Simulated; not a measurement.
# CuAu3: candidate structures

2 trial structures of CuAu3 are relaxed, then compared.

Computed with an electronic-structure code (DFT PBE, scalar-relativistic, plane waves, PAW, unless a step's input says otherwise).

### Step 1. The starting structure

It takes space group Pm-3m (No. 221, cubic). The conventional cell has a = 3.980 Å, b = 3.980 Å, c = 3.980 Å, α = 90.00°, β = 90.00°, γ = 90.00°. Cu (site symmetry m-3m) has 12 Au at 2.81 Å as nearest neighbours. Au (site symmetry 4/mmm) has 4 Cu at 2.81 Å and 8 Au at 2.81 Å as nearest neighbours.

Structure file:

```cif
data_structure
_symmetry_space_group_name_H-M 'P 1'
_symmetry_Int_Tables_number 1
_cell_length_a 3.9800
_cell_length_b 3.9800
_cell_length_c 3.9800
_cell_angle_alpha 90.000
_cell_angle_beta 90.000
_cell_angle_gamma 90.000
_cell_volume 63.04
loop_
_atom_site_label
_atom_site_type_symbol
_atom_site_fract_x
_atom_site_fract_y
_atom_site_fract_z
_atom_site_occupancy
Cu1 Cu 0.00000 0.00000 0.00000 1
Au1 Au 0.00000 0.50000 0.50000 1
Au2 Au 0.50000 0.00000 0.50000 1
Au3 Au 0.50000 0.50000 0.00000 1
```

This is candidate A: structure reported for this formula (Pm-3m, No. 221).

### Step 2. Quick check of gap, pressure and forces (candidate A)

input.yaml reads:

```yaml
crystal:
  lattice:
    - [3.98, 0.0, 0.0]
    - [0.0, 3.98, 0.0]
    - [0.0, 0.0, 3.98]
  atoms:
    - { symbol: Cu, position: [0.0, 0.0, 0.0] }
    - { symbol: Au, position: [0.0, 0.5, 0.5] }
    - { symbol: Au, position: [0.5, 0.0, 0.5] }
    - { symbol: Au, position: [0.5, 0.5, 0.0] }
basis:
  ecutwfc: 420
kpoints:
  mp_grid: { grid: [4, 4, 4] }
hamiltonian:
  xc: pbe
scf:
  occupations: { method: gaussian, width: 0.1 }
  lower_state_search: "off"
output:
  forces: true
  stress: true
  eigenvalues: true
```

Launch:

```console
dft run input.yaml --threads 1 --pin off --max-ram 2560MiB --backend cpu --events-out ev --progress --plain --runs-dir out
```

What it wrote (excerpt; [...] marks lines left out):

```text
Warning: RAYON_NUM_THREADS=1 ignored (pool sized by the plan → 1); use --threads N
[...]
Pseudopotentials: kind: paw
Pseudopotential: Cu, paw, valence charge 19, recommended cutoff 420 eV (normal), Cu.paw
Pseudopotential: Au, paw, valence charge 19, recommended cutoff 420 eV (normal), Au.paw
Functional definition: PBE
[...]
Crystal: 4 atoms, lattice volume = 63.045 Å³
Basis set: ecut = 420 eV, 1237 PW (Γ), exchange–correlation on 54×54×54 points (8 copies of the dense FFT grid, shifted against one another)
Bands: 46, of which v1, the nominal top of the filled ones, is band 38 counted from 1 (37 counted from 0)
Symmetry: 48 space group operations
Space group: Pm-3m (ITA 221), of the structure as read, at distance tolerance 4.0e-5 Å
[...]
SCF converged after 7 iterations
Free energy (F): -46073.094649 eV
[...]
E sigma→0 (E₀):  -46073.086479 eV
Entropy (-TS):   -0.016340 eV (-4.085 meV/atom)
Fermi energy:    19.925609 eV
[...]
--- Forces (eV/Å), atoms counted from 1 ---
  atom   1  Cu    -0.00000000     0.00000000    -0.00000000
  atom   2  Au     0.00000000     0.00000000     0.00000000
  atom   3  Au     0.00000000    -0.00000000     0.00000000
  atom   4  Au     0.00000000    -0.00000000     0.00000000
[...]
--- Stress (GPa, compression-positive) ---
        7.879530      -0.000000       0.000000
       -0.000000       7.879530       0.000000
       -0.000000      -0.000000       7.879530
  P = ⅓ Tr σ = 7.8795 GPa (78.795 kbar)
--- Band table (eV; the first three rows and the last of 10) ---
[...]
```

Run time: 2.2 s. Hardware: 1 thread of Arm Neoverse V1, shared host; peak memory 0.31 GiB.

Read-out: pressure 7.9 GPa, largest force 0.00 eV/Å, gap on this mesh none (metal). With stress or forces this large, a rough relaxation on a coarse mesh goes ahead of the careful one.

### Step 3. Rough relaxation on the coarse mesh (candidate A)

Changes to input.yaml since step 2:

```diff
@@ -23 +23,6 @@
   eigenvalues: true
+relax:
+  adjacent_minimum: "off"
+  f_tol: 0.04
+  max_steps: 70
+  cell: { stress_tol: 0.4 }
```

Launch:

```console
dft run input.yaml --threads 1 --pin off --max-ram 2560MiB --backend cpu --events-out ev --progress --plain --runs-dir out
```

What it wrote:

```text
Warning: RAYON_NUM_THREADS=1 ignored (pool sized by the plan → 1); use --threads N
Engine: dft, aarch64-unknown-linux-gnu
[... 4 set-up lines as earlier in the session ...]
  parameter kappa = 0.804
  parameter beta = 0.06672455060314922
  exchange = pbe_x(kappa = kappa, mu = beta*pi^2/3)
  correlation = pbe_c(beta = beta)
Crystal: 4 atoms, lattice volume = 63.045 Å³
Basis set: ecut = 420 eV, 1237 PW (Γ), exchange–correlation on 54×54×54 points (8 copies of the dense FFT grid, shifted against one another)
Bands: 46, of which v1, the nominal top of the filled ones, is band 38 counted from 1 (37 counted from 0)
[... 2 set-up lines as earlier in the session ...]
k-points: 10 of 64
Non-local potential: Cu, projectors of the file, l = 0: 3, l = 1: 2, l = 2: 3, l = 3: 1
Non-local potential: Au, projectors of the file, l = 0: 3, l = 1: 2, l = 2: 2, l = 3: 1
PAW form: soft (Blöchl's): semilocal exchange-correlation on the pseudo side does not see the compensation charge
PAW one-centre angular grid: Cu, 590 points (default); XC on 64 Gauss nodes
PAW one-centre angular grid: Au, 590 points (default); XC on 64 Gauss nodes
Initial density: superposition of atomic densities (neutral atoms: chi_scale 0, normalization atom), corrected by the library's trained network
Initial wavefunctions: pseudopotential atomic-orbital guess
Functional: x = pbe(κ = 0.804, μ = 0.2195149727645171), c = pbe(β = 0.06672455060314922)
SCF iter   1: F=—  HF=-46073.093100 eV  |F-HF|=—  |Δ(HF+E_count)|=         —  Δρ=2.59e-3  dr2=2.90e-3  ethr=1.77e-3  ⟨swp⟩=6.3  Hψ=1555  notcnv=0  defer=4
preconditioner: auto → Resta (q_TF=auto, 2.815 Å⁻¹)  ε∞=9.5  [insulator: Δε(μ)=0.143 eV  Ē_g=10.662 eV  σ=0.100 eV  W_gap=0.51  n_scr=26 (ndim 8)  ℏωp=31.0 eV  f_vac=0.000  D(μ)=3.26/eV (n_scr^D=26)  ε∞_Penn≈9.5]
SCF iter   2: F=—  HF=-46073.094557 eV  |F-HF|=—  |Δ(HF+E_count)|=   1.46e-3  Δρ=1.22e-3  dr2=8.00e-4  ethr=3.81e-6  ⟨swp⟩=2.0  Hψ=845  notcnv=0  defer=5
SCF iter   3: F=—  HF=-46073.094658 eV  |F-HF|=—  |Δ(HF+E_count)|=   1.01e-4  Δρ=5.48e-4  dr2=1.57e-4  ethr=1.05e-6  ⟨swp⟩=2.4  Hψ=632  notcnv=0  defer=5
SCF iter   4: F=—  HF=-46073.094627 eV  |F-HF|=—  |Δ(HF+E_count)|=   3.16e-5  Δρ=1.45e-4  dr2=1.42e-5  ethr=2.07e-7  ⟨swp⟩=2.0  Hψ=575  notcnv=0  defer=5
SCF iter   5: F=—  HF=-46073.094649 eV  |F-HF|=—  |Δ(HF+E_count)|=   2.25e-5  Δρ=3.92e-5  dr2=1.03e-6  ethr=1.87e-8  ⟨swp⟩=2.0  Hψ=631  notcnv=0  defer=5
SCF iter   6: F=—  HF=-46073.094649 eV  |F-HF|=—  |Δ(HF+E_count)|=   2.99e-8  Δρ=7.30e-6  dr2=2.86e-8  ethr=1.32e-10  ⟨swp⟩=7.4  Hψ=2100  notcnv=0
SCF iter   7: F=-46073.094649 eV  HF=-46073.094649 eV  |F-HF|=7.15e-9  |Δ(HF+E_count)|=   6.37e-9  Δρ=5.06e-6  dr2=1.23e-8  ethr=3.77e-11  ⟨swp⟩=4.0  Hψ=1301  notcnv=0
SCF 1 converged in 7 iterations: F = -46073.094649 eV  dr2 = 1.23e-8
relax step   1: F+E_penalty+E_count = -46073.09464909 eV  Δ(F+E_penalty+E_count) = +0.000e0 eV  max|allowed force component| = 3.355e-28 eV/Å  Δτ_max = 0.0000 Å  P = +7.880 GPa  Ω = 63.045 Å³  (7 SCF iters, dr2 threshold 1.00e-7 eV, accepted)
Crystal: 4 atoms, lattice volume = 69.790 Å³
Basis set: ecut = 420 eV, 1357 PW (Γ), exchange–correlation on 54×54×54 points (8 copies of the dense FFT grid, shifted against one another)
Initial density: handed on by an earlier stage of this run
Initial wavefunctions: those handed on with the density
iter 1 solved again at ethr=3.67e-4 eV; its pass at ethr=3.10e-3 eV (dr2=2.79e-1 eV) is discarded
SCF iter   1: F=—  HF=-46073.147297 eV  |F-HF|=—  |Δ(HF+E_count)|=         —  Δρ=1.55e-2  dr2=2.86e-1  ethr=3.67e-4  ⟨swp⟩=1.5  Hψ=2105  notcnv=0
preconditioner: auto → Resta (q_TF=auto, 2.767 Å⁻¹)  ε∞=9.8  [insulator: Δε(μ)=0.159 eV  Ē_g=9.930 eV  σ=0.100 eV  W_gap=0.74  n_scr=26 (ndim 8)  ℏωp=29.5 eV  f_vac=0.000  D(μ)=1.52/eV (n_scr^D=6)  ε∞_Penn≈9.8]
SCF iter   2: F=—  HF=-46073.106476 eV  |F-HF|=—  |Δ(HF+E_count)|=   4.08e-2  Δρ=7.31e-3  dr2=8.05e-2  ethr=3.67e-4  ⟨swp⟩=1.6  Hψ=482  notcnv=0
SCF iter   3: F=—  HF=-46073.089278 eV  |F-HF|=—  |Δ(HF+E_count)|=   1.72e-2  Δρ=2.76e-3  dr2=6.55e-3  ethr=1.06e-4  ⟨swp⟩=2.1  Hψ=722  notcnv=0  defer=1
SCF iter   4: F=—  HF=-46073.088362 eV  |F-HF|=—  |Δ(HF+E_count)|=   9.16e-4  Δρ=1.27e-3  dr2=6.39e-4  ethr=8.61e-6  ⟨swp⟩=2.0  Hψ=497  notcnv=0  defer=1
SCF iter   5: F=—  HF=-46073.088229 eV  |F-HF|=—  |Δ(HF+E_count)|=   1.33e-4  Δρ=1.75e-4  dr2=3.91e-5  ethr=8.40e-7  ⟨swp⟩=2.2  Hψ=742  notcnv=0  defer=1
SCF iter   6: F=—  HF=-46073.088262 eV  |F-HF|=—  |Δ(HF+E_count)|=   3.35e-5  Δρ=4.18e-5  dr2=1.63e-6  ethr=5.15e-8  ⟨swp⟩=2.3  Hψ=617  notcnv=0  defer=1
SCF iter   7: F=-46073.088262 eV  HF=-46073.088262 eV  |F-HF|=1.06e-7  |Δ(HF+E_count)|=   1.41e-7  Δρ=1.39e-5  dr2=2.08e-7  ethr=5.26e-10  ⟨swp⟩=8.5  Hψ=2117  notcnv=0
SCF 2 converged in 7 iterations: F = -46073.088262 eV  dr2 = 2.08e-7
relax step   2: F+E_penalty+E_count = -46073.08826194 eV  Δ(F+E_penalty+E_count) = +6.387e-3 eV  max|allowed force component| = 1.012e-29 eV/Å  Δτ_max = 0.0000 Å  P = -6.455 GPa  Ω = 69.790 Å³  energy of the carried Pulay correction = -3.035e-3 eV  (7 SCF iters, dr2 threshold 4.00e-7 eV, rejected (line search))
Crystal: 4 atoms, lattice volume = 66.276 Å³
Basis set: ecut = 420 eV, 1309 PW (Γ), exchange–correlation on 54×54×54 points (8 copies of the dense FFT grid, shifted against one another)
iter 1 solved again at ethr=1.07e-4 eV; its pass at ethr=3.10e-3 eV (dr2=8.10e-2 eV) is discarded
SCF iter   1: F=—  HF=-46073.181193 eV  |F-HF|=—  |Δ(HF+E_count)|=         —  Δρ=8.76e-3  dr2=8.22e-2  ethr=1.07e-4  ⟨swp⟩=1.5  Hψ=1997  notcnv=0
preconditioner: auto → Resta (q_TF=auto, 2.791 Å⁻¹)  ε∞=9.8  [insulator: Δε(μ)=0.134 eV  Ē_g=10.220 eV  σ=0.100 eV  W_gap=0.53  n_scr=26 (ndim 8)  ℏωp=30.3 eV  f_vac=0.000  D(μ)=3.63/eV (n_scr^D=32)  ε∞_Penn≈9.8]
SCF iter   2: F=—  HF=-46073.170538 eV  |F-HF|=—  |Δ(HF+E_count)|=   1.07e-2  Δρ=3.65e-3  dr2=1.86e-2  ethr=1.07e-4  ⟨swp⟩=1.0  Hψ=460  notcnv=0
preconditioner: auto → Kerker (q_TF=auto, 2.791 Å⁻¹)  [metal: Δε(μ)=0.048 eV  Ē_g=10.288 eV  σ=0.100 eV  W_gap=0.26  n_scr=26 (ndim 8)  ℏωp=30.3 eV  f_vac=0.000  D(μ)=3.27/eV (n_scr^D=26)]
SCF iter   3: F=—  HF=-46073.166902 eV  |F-HF|=—  |Δ(HF+E_count)|=   3.64e-3  Δρ=1.69e-3  dr2=2.85e-3  ethr=2.45e-5  ⟨swp⟩=2.5  Hψ=640  notcnv=0
SCF iter   4: F=—  HF=-46073.166516 eV  |F-HF|=—  |Δ(HF+E_count)|=   3.86e-4  Δρ=6.36e-4  dr2=2.13e-4  ethr=3.76e-6  ⟨swp⟩=2.0  Hψ=512  notcnv=0
SCF iter   5: F=—  HF=-46073.166485 eV  |F-HF|=—  |Δ(HF+E_count)|=   3.11e-5  Δρ=1.18e-4  dr2=1.40e-5  ethr=2.80e-7  ⟨swp⟩=2.3  Hψ=704  notcnv=0
SCF iter   6: F=—  HF=-46073.166507 eV  |F-HF|=—  |Δ(HF+E_count)|=   2.14e-5  Δρ=3.69e-5  dr2=1.76e-6  ethr=1.84e-8  ⟨swp⟩=2.1  Hψ=678  notcnv=0
SCF iter   7: F=—  HF=-46073.166499 eV  |F-HF|=—  |Δ(HF+E_count)|=   7.48e-6  Δρ=1.77e-5  dr2=2.40e-7  ethr=2.32e-9  ⟨swp⟩=2.0  Hψ=828  notcnv=0
SCF iter   8: F=—  HF=-46073.166499 eV  |F-HF|=—  |Δ(HF+E_count)|=   2.07e-9  Δρ=4.25e-6  dr2=1.61e-8  ethr=3.16e-10  ⟨swp⟩=2.0  Hψ=646  notcnv=0
SCF iter   9: F=-46073.166499 eV  HF=-46073.166499 eV  |F-HF|=5.89e-10  |Δ(HF+E_count)|=   4.94e-9  Δρ=1.34e-6  dr2=1.40e-9  ethr=3.37e-12  ⟨swp⟩=5.1  Hψ=1696  notcnv=0
SCF 3 converged in 9 iterations: F = -46073.166499 eV  dr2 = 1.40e-9
relax step   3: F+E_penalty+E_count = -46073.16649916 eV  Δ(F+E_penalty+E_count) = -7.185e-2 eV  max|allowed force component| = 2.605e-29 eV/Å  Δτ_max = 0.0000 Å  P = -0.176 GPa  Ω = 66.276 Å³  energy of the carried Pulay correction = -1.493e-3 eV  (9 SCF iters, accepted)
Basis set: ecut = 420 eV, 1309 PW (Γ), exchange–correlation on 60×60×60 points (8 copies of the dense FFT grid, shifted against one another)
Initial wavefunctions: pseudopotential atomic-orbital guess (no wavefunctions were taken with the density)
iter 1 solved again at ethr=1.36e-8 eV; its pass at ethr=3.10e-3 eV (dr2=1.03e-5 eV) is discarded
SCF iter   1: F=—  HF=-46073.167029 eV  |F-HF|=—  |Δ(HF+E_count)|=         —  Δρ=5.85e-4  dr2=5.99e-6  ethr=1.36e-8  ⟨swp⟩=3.0  Hψ=2857  notcnv=0
preconditioner: auto → Kerker (q_TF=auto, 2.791 Å⁻¹)  [metal: Δε(μ)=0.089 eV  Ē_g=10.303 eV  σ=0.100 eV  W_gap=0.47  n_scr=26 (ndim 8)  ℏωp=30.3 eV  f_vac=0.000  D(μ)=2.86/eV (n_scr^D=26)]
SCF iter   2: F=—  HF=-46073.167604 eV  |F-HF|=—  |Δ(HF+E_count)|=   5.76e-4  Δρ=2.99e-4  dr2=2.09e-6  ethr=7.88e-9  ⟨swp⟩=2.2  Hψ=565  notcnv=0
SCF iter   3: F=—  HF=-46073.167812 eV  |F-HF|=—  |Δ(HF+E_count)|=   2.07e-4  Δρ=3.06e-5  dr2=1.11e-7  ethr=2.75e-9  ⟨swp⟩=2.2  Hψ=689  notcnv=0
SCF iter   4: F=—  HF=-46073.167813 eV  |F-HF|=—  |Δ(HF+E_count)|=   1.27e-6  Δρ=4.44e-6  dr2=8.20e-9  ethr=1.46e-10  ⟨swp⟩=2.0  Hψ=836  notcnv=0
iter 5 did not close the SCF: its close was put off for the readings that it lacked (scf_convergence_deferred on its scf_iter line)
SCF iter   5: F=-46073.167813 eV  HF=-46073.167813 eV  |F-HF|=9.75e-10  |Δ(HF+E_count)|=   8.96e-9  Δρ=1.25e-6  dr2=2.88e-10  ethr=1.08e-11  ⟨swp⟩=2.0  Hψ=611  notcnv=0
SCF iter   6: F=-46073.167813 eV  HF=-46073.167813 eV  |F-HF|=1.46e-11  |Δ(HF+E_count)|=  9.75e-10  Δρ=3.00e-7  dr2=6.03e-11  ethr=1.00e-12  ⟨swp⟩=2.5  Hψ=1404  notcnv=0
SCF 4 converged in 6 iterations: F = -46073.167813 eV  dr2 = 6.03e-11
relax step   4: F+E_penalty+E_count = -46073.16781279 eV  Δ(F+E_penalty+E_count) = -1.314e-3 eV  max|allowed force component| = 9.171e-30 eV/Å  Δτ_max = 0.0000 Å  P = -0.194 GPa  Ω = 66.276 Å³  stress off target by 1.94e-1 GPa  SCF on the basis re-selected at this cell (its energy is not comparable with the rows above)  (6 SCF iters)
basis re-selected at this cell: Δ(F+E_penalty+E_count) = -1.314e-3 eV, ΔP = -0.018 GPa vs the last step (what re-selecting the basis moved, of the pressure what is left beyond the Pulay correction that the steps carried, after the strain that the cell walked since its last selection, with what the two solves' SCF thresholds leave and, on support functions, any second-order correction that the steps lacked; it is no measure of the basis error at this ecutwfc). The dense FFT grid was sized anew with the basis: this SCF ran on 30×30×30 points, the steps before it on 27×27×27, so part of this shift can come from that change (see relax.cell in the input reference). This SCF's stress stands 1.94e-1 GPa from its target on what of the cell is left free (relax.cell.stress_tol is 4.00e-1 GPa) and its largest allowed force component is 9.17e-30 eV/Å (relax.f_tol is 4.00e-2 eV/Å): within both
SCF converged after 6 iterations
Free energy (F): -46073.167813 eV
Harris-Foulkes:  -46073.167813 eV  (|F-HF|=1.46e-11)
Internal energy: -46073.153526 eV  (E = F + TS)
E sigma→0 (E₀):  -46073.160670 eV
Entropy (-TS):   -0.014286 eV (-3.572 meV/atom)
Fermi energy:    18.604835 eV
--- Per-component energies (eV) ---
  E_band       = -1045.214972
  E_kinetic    = 2111.234244
  E_local      = -9639.087931  (includes V_loc(G=0)·N_el)
  E_nonlocal   = 618.942295
  E_hartree    = 4175.321512
  E_xc         = -771.911422
  E_vxc        = -939.038580  (∫ρ·V_xc dr)
  E_paw        = -30788.978571  (= ΣΔE_a)
  E_vpaw       = -1547.912817  (= ΣTr[D̂ρ^β])
  E_aug_tail   = 0.004753  (compensation charges beyond the density's cutoff)
  E_ewald      = -11778.678407
  E_smearing   = -0.014286  (= −TS)
  E_closure    = -0.000000  (closes the sum)
  Σ components = -46073.167813   (vs F -46073.167813, Δ=0.00e0)
--- Forces (eV/Å), atoms counted from 1 ---
  atom   1  Cu     0.00000000    -0.00000000     0.00000000
  atom   2  Au    -0.00000000    -0.00000000    -0.00000000
  atom   3  Au    -0.00000000    -0.00000000    -0.00000000
  atom   4  Au     0.00000000    -0.00000000    -0.00000000
  max |Σ_I F_I| component: 2.21e-29 eV/Å
--- Stress (GPa, compression-positive) ---
       -0.194493      -0.000000      -0.000000
        0.000000      -0.194493      -0.000000
       -0.000000      -0.000000      -0.194493
  P = ⅓ Tr σ = -0.1945 GPa (-1.945 kbar)
--- Band table (eV; the first three rows and the last of 10) ---
  k-point 0: bands = ["-93.3173", "-86.8235", "-86.8099", "-86.8099", "-50.7091", "-50.7091", "-50.7091", "-38.3520", "-38.3520", "-38.3520", "-38.2342", "-38.2342", "-38.2342", "-38.1864", "-38.1864", "-38.1864", "9.2416", "11.6411", "12.4083", "12.4083", "12.4083", "12.5239", "12.5239", "14.7532", "14.7532", "14.7532", "15.9061", "15.9061", "16.7835", "17.0420", "17.0420", "17.1284", "17.1284", "17.1284", "17.2322", "17.2322", "17.2322", "19.8196", "19.8196", "19.8196", "24.2766", "24.2766", "25.0666", "28.3297", "28.3297", "28.3297"]
  k-point 1: bands = ["-93.3173", "-86.8218", "-86.8116", "-86.8099", "-50.7092", "-50.7091", "-50.7091", "-38.3399", "-38.3399", "-38.3293", "-38.2379", "-38.2379", "-38.2347", "-38.2107", "-38.1949", "-38.1949", "9.9300", "12.0215", "12.5800", "12.5989", "12.7638", "12.7638", "13.0147", "14.5081", "14.7928", "14.7928", "15.4774", "15.8523", "15.8523", "15.9684", "16.3252", "16.7171", "16.8651", "16.8651", "16.9340", "17.0596", "17.1293", "17.2327", "21.6936", "21.6936", "24.1457", "24.1728", "27.5592", "27.5592", "27.9621", "28.0806"]
  k-point 2: bands = ["-93.3172", "-86.8190", "-86.8144", "-86.8099", "-50.7092", "-50.7091", "-50.7091", "-38.3246", "-38.3246", "-38.2839", "-38.2577", "-38.2453", "-38.2453", "-38.2353", "-38.2030", "-38.2030", "11.2427", "12.1719", "12.6679", "12.8059", "13.5384", "13.5384", "13.7925", "14.1550", "14.1550", "14.2101", "14.7777", "14.9575", "15.2978", "15.2978", "15.4705", "16.1320", "16.4883", "16.4883", "16.6422", "16.8162", "17.1303", "17.2331", "23.7004", "23.9969", "24.4962", "24.4962", "24.9586", "24.9586", "26.9890", "28.1165"]
  k-point 9: bands = ["-93.3173", "-86.8144", "-86.8144", "-86.8144", "-50.7092", "-50.7092", "-50.7092", "-38.4208", "-38.3145", "-38.3145", "-38.3145", "-38.2145", "-38.2145", "-38.1775", "-38.1775", "-38.1775", "11.8433", "11.8939", "11.8939", "11.8939", "13.9555", "13.9555", "13.9555", "14.7057", "14.7057", "14.7057", "15.2011", "15.2011", "16.8071", "16.8071", "16.8071", "17.0488", "17.0488", "17.0488", "17.0856", "17.0856", "17.7906", "17.8548", "17.8548", "17.8548", "21.4597", "21.4597", "21.4597", "22.5912", "33.3788", "33.7345"]
--- Relaxed structure (3 steps of the walk, 2 accepted, 1 SCFs on fresh bases) ---
  F+E_penalty+E_count = -46073.16781279 eV   max|allowed force component| = 9.171e-30 eV/Å   (the final SCF, on the basis selected at the relaxed cell)
  cell:  # Å, volume = 66.2760 Å³
    - [4.046864920185701, 1.2839532962581572e-34, 2.5679065925163143e-34]
    - [-6.419766481290786e-34, 4.046864920185701, 0.0]
    - [5.135813185032629e-34, 0.0, 4.046864920185701]
  atoms:
    - { symbol: Cu, position: [1.6733208342446551e-46, -4.217685390424885e-47, 1.100265754023883e-47] }
    - { symbol: Au, position: [1.086318488769872e-46, 0.5, 0.5] }
    - { symbol: Au, position: [0.5, 9.718707038837242e-47, 0.5] }
    - { symbol: Au, position: [0.5, 0.5, -1.8340511440652647e-47] }
```

Run time: 8.9 s. Hardware: 1 thread of Arm Neoverse V1, shared host; peak memory 0.33 GiB.

The steps of the relaxation:

```
step  E - E(step 1) (eV/cell)  largest force component (eV/Å)  pressure (GPa)  volume (Å³)
   1                   0.0000                          0.0000            7.88        63.04
   2                   0.0064                          0.0000           -6.45        69.79
   3                  -0.0719                          0.0000           -0.18        66.28
   4                  -0.0732                          0.0000           -0.19        66.28
```

Step 1 is the start. Step 4 repeats the geometry before it on a plane-wave basis chosen anew for that cell, so its energy need not be comparable with the rows above. Step 2 was tried and not accepted.

|  | before | after | change |
| --- | --- | --- | --- |
| a (Å) | 3.980 | 4.047 | +1.7 % |
| b (Å) | 3.980 | 4.047 | +1.7 % |
| c (Å) | 3.980 | 4.047 | +1.7 % |
| volume (Å³/atom) | 15.76 | 16.57 | +5.1 % |
| shortest distance (Å) | 2.814 | 2.862 | +1.7 % |
| space group (0.01 Å) | Pm-3m | Pm-3m | same |

Forces and stress were held to the start's 48 operations: a distortion of lower symmetry was not tested.

### Step 4. Full relaxation (candidate A)

input.yaml reads:

```yaml
crystal:
  lattice:
    - [4.0468649202, 0.0, 0.0]
    - [0.0, 4.0468649202, 0.0]
    - [0.0, 0.0, 4.0468649202]
  atoms:
    - { symbol: Cu, position: [0.0, 0.0, 0.0] }
    - { symbol: Au, position: [0.0, 0.5, 0.5] }
    - { symbol: Au, position: [0.5, 0.0, 0.5] }
    - { symbol: Au, position: [0.5, 0.5, 0.0] }
basis:
  ecutwfc: 420
kpoints:
  mp_grid: { grid: [12, 12, 12] }
hamiltonian:
  xc: pbe
scf:
  occupations: { method: gaussian, width: 0.1 }
output:
  forces: true
  stress: true
  eigenvalues: true
relax:
  adjacent_minimum: "off"
  f_tol: 0.01
  max_steps: 80
  cell: { stress_tol: 0.05 }
```

Launch:

```console
dft run input.yaml --threads 1 --pin off --max-ram 2560MiB --backend cpu --events-out ev --progress --plain --runs-dir out
```

What it wrote (excerpt; [...] marks lines left out):

```text
Warning: RAYON_NUM_THREADS=1 ignored (pool sized by the plan → 1); use --threads N
[...]
[... 4 set-up lines as earlier in the session ...]
[...]
Crystal: 4 atoms, lattice volume = 66.276 Å³
[...]
  cell:  # Å, volume = 66.2344 Å³
    - [4.046018833297984, 1.925929944387236e-34, 0.0]
    - [2.5679065925163143e-34, 4.046018833297984, 0.0]
    - [6.419766481290786e-35, 0.0, 4.046018833297984]
  atoms:
    - { symbol: Cu, position: [-1.3751515320568033e-47, 2.6488574592897438e-48, 2.4797814512499732e-48] }
    - { symbol: Au, position: [-2.4573398744587647e-47, 0.5, 0.5] }
    - { symbol: Au, position: [0.5, -1.8602442382241682e-48, 0.5] }
    - { symbol: Au, position: [0.5, 0.5, -2.9306508060226954e-48] }
```

It took 56 s on 1 thread of Arm Neoverse V1, shared host; peak memory 0.47 GiB.

Relaxation path:

```
step  energy from step 1 (eV/cell)  largest force component (eV/Å)  pressure (GPa)  volume (Å³)
   1                        0.0000                          0.0000           -0.09        66.28
   2                        0.0000                          0.0000            0.12        66.18
   3                        0.0000                          0.0000            0.00        66.23
   4                        0.0000                          0.0000            0.00        66.23
```

Step 1 is the start. Step 4 repeats the geometry before it on a plane-wave basis chosen anew for that cell, so its energy need not be comparable with the rows above. Step 2 was tried and not accepted.

|  | before | after | change |
| --- | --- | --- | --- |
| a (Å) | 4.047 | 4.046 | 0.0 % |
| b (Å) | 4.047 | 4.046 | 0.0 % |
| c (Å) | 4.047 | 4.046 | 0.0 % |
| volume (Å³/atom) | 16.57 | 16.56 | -0.1 % |
| shortest distance (Å) | 2.862 | 2.861 | 0.0 % |
| space group (0.01 Å) | Pm-3m | Pm-3m | same |

The run keeps the 48 symmetry operations of the start, so it could not have lowered the symmetry.

[end of part 1 of 3]
